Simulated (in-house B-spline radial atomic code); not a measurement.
# Ca: RPA and G0W0 on different mean-field starts

G0W0 and RPA are one-shot methods. How much does the choice of start matter for Ca?

The numbers are computed with an in-house B-spline radial atomic code, version 1 (RPA, second order, AC-SOSEX and G0W0 (contour deformation) on a scalar-relativistic mean field, all electrons; no spin-orbit coupling, Breit or QED terms, no two-electron picture change), except any that are marked as measured or tabulated.

### Step 1. The system

- element: calcium (Z = 20)
- charge: 0
- electrons: 20
- configuration: [Ar] 4s2
- next ion, run as well: [Ar] 4s1
- Hamiltonian: scalar-relativistic (spin-free one-electron X2C), finite nucleus
- starts: Hartree-Fock, LDA (VWN5), PBE, PBE0, r2SCAN, HSE06, B3LYP, SCAN, TPSS, BHandHLYP, CAM-B3LYP, LC-ωPBE, ωB97X, PBEsol, BLYP, r2SCAN0, exchange-only LDA

Outer shells as boxes (Hund's rule):

Ca
```
[Ar] core
4s [↑↓]
```

### Step 2. Run with the Hartree-Fock start

Settings of the run:

```ini
Z = 20
electrons = 20.0
configuration = [Ar] 4s2
hamiltonian = x2c
method = hf
lmax = 9
rms_radius = 3.4776
spin_polarised = False
box_radius = 40.0
intervals = 74
```

Launch:

```console
$ python run_gw.py task.json out
```

task.json lists these runs, among others, and the program works through them in turn.

Further steps of the session: Run with the LDA (VWN5) start; Run with the PBE start; Run with the PBE0 start; Run with the r2SCAN start; Run with the HSE06 start; Run with the B3LYP start; Run with the SCAN start; Run with the TPSS start; Run with the BHandHLYP start; Run with the CAM-B3LYP start; Run with the LC-ωPBE start; Run with the ωB97X start; Run with the PBEsol start; Run with the BLYP start; Run with the r2SCAN0 start; Run with the exchange-only LDA start.

Before running it: what results should come out? Wanted: highest level, mean field; highest level, G0W0; RPA correlation energy; RPA+SOSEX.

The runs gave:

| quantity | value |
| --- | --- |
| highest level, mean field (range over the runs) | -5.977 to -3.043 eV |
| highest level, G0W0 (range over the runs) | -6.261 to -6.019 eV (16 of 17 runs have a usable weight) |
| RPA correlation energy | -1.263 to -1.080 hartree |
| RPA+SOSEX | -0.8154 to -0.6996 hartree |
| measured ionisation energy (4s shell) | 6.1132 eV (NIST Atomic Spectra Database, ionization energies) |
| G0W0 removal energy less that value | -0.0945 to +0.148 eV |

**Reading.** Across the starts the mean-field level varies by 2.36 eV and the G0W0 level by 0.24 eV (10 % as much). These spreads count the runs with a usable weight. Starts without exact exchange bind the level too weakly, through self-interaction, and G0W0 pulls it down by 2.3 to 2.4 eV. The RPA energy is largest in size on LDA (VWN5) and smallest on Hartree-Fock, 14 % apart; over the runs it loosely follows the gap of the start, as smaller excitation energies give more correlation. The measured ionisation energy is 6.1132 eV; G0W0 misses it by +0.0028 eV at best (on PBE) and +0.15 eV at worst (on r2SCAN0). Breit and QED terms, left out, are small for this s level; most of the miss belongs to G0W0 and the Hamiltonian used. Read as a removal energy, the bare PBE level is off by -2.35 eV (-38 %) and the nearest bare level, LC-ωPBE's, by -0.136 eV. As differences of total energies the mean miss over the starts is 0.22 eV for mean field, 0.26 eV for RPA, 0.14 eV for RPA+SOSEX.

**Sources of the measured values.**

NIST Atomic Spectra Database, ionization energies reports: ionisation energy of Ca 6.11316 eV.

Run times: 11 timed runs behind this took 5.2 to 7.8 s of wall time each (median 6.9 s), on one thread (processor not recorded).
